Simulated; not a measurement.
# Ba2SeS: the cost of one run

Program: an electronic-structure code. Level of theory: DFT PBE, scalar-relativistic, plane waves, PAW. These are calculated values, not measurements.

## 1. The system as given

Around Mg (site symmetry 2mm) lie 2 S at 2.49 Å and 2 Se at 2.58 Å. Se (site symmetry -4m2) has 4 Mg at 2.58 Å as nearest neighbours. S (site symmetry -4m2) has 4 Mg at 2.49 Å as nearest neighbours.

As a file:

```cif
data_structure
_symmetry_space_group_name_H-M 'P 1'
_symmetry_Int_Tables_number 1
_cell_length_a 4.1351
_cell_length_b 4.1351
_cell_length_c 5.8379
_cell_angle_alpha 90.000
_cell_angle_beta 90.000
_cell_angle_gamma 90.000
_cell_volume 99.83
loop_
_atom_site_label
_atom_site_type_symbol
_atom_site_fract_x
_atom_site_fract_y
_atom_site_fract_z
_atom_site_occupancy
Mg1 Mg 0.50000 0.00000 0.73679 1
Mg2 Mg 0.00000 0.50000 0.26321 1
Se1 Se 0.50000 0.50000 0.00000 1
S1 S 0.00000 0.00000 0.50000 1
```

It goes back to an entry of the Materials Project.

It is the result of an earlier relaxation at this level (volume 24.96 Å³/atom; gap on the mesh: 2.75 eV).

(A quick probe on a coarse mesh, which set the mesh and smearing, is not shown.)

## 3. The relaxation (Ba2SeS, the other end member)

input.yaml

```yaml
crystal:
  lattice:
    - [4.9237656626, 0.0, 0.0]
    - [0.0, 4.9237656626, 0.0]
    - [0.0, 0.0, 6.9512852081]
  atoms:
    - { symbol: Ba, position: [0.5, 0.0, 0.7367941323] }
    - { symbol: Ba, position: [0.0, 0.5, 0.2632058677] }
    - { symbol: Se, position: [0.5, 0.5, 0.0] }
    - { symbol: S, position: [0.0, 0.0, 0.5] }
basis:
  ecutwfc: 420
kpoints:
  mp_grid: { grid: [6, 6, 4] }
hamiltonian:
  xc: pbe
scf:
  occupations: { method: gaussian, width: 0.02 }
output:
  forces: true
  stress: true
  eigenvalues: true
relax:
  adjacent_minimum: "off"
  f_tol: 0.01
  max_steps: 60
  cell: { stress_tol: 0.1 }
```

Command:

```console
$ dft run input.yaml --threads 1 --pin off --max-ram 2560MiB --backend cpu --events-out ev --progress --plain --runs-dir out
```

Q: Estimate wall time and peak memory on 1 thread of Arm Neoverse V2, shared host.

About 61 s, with a peak of 0.44 GiB.
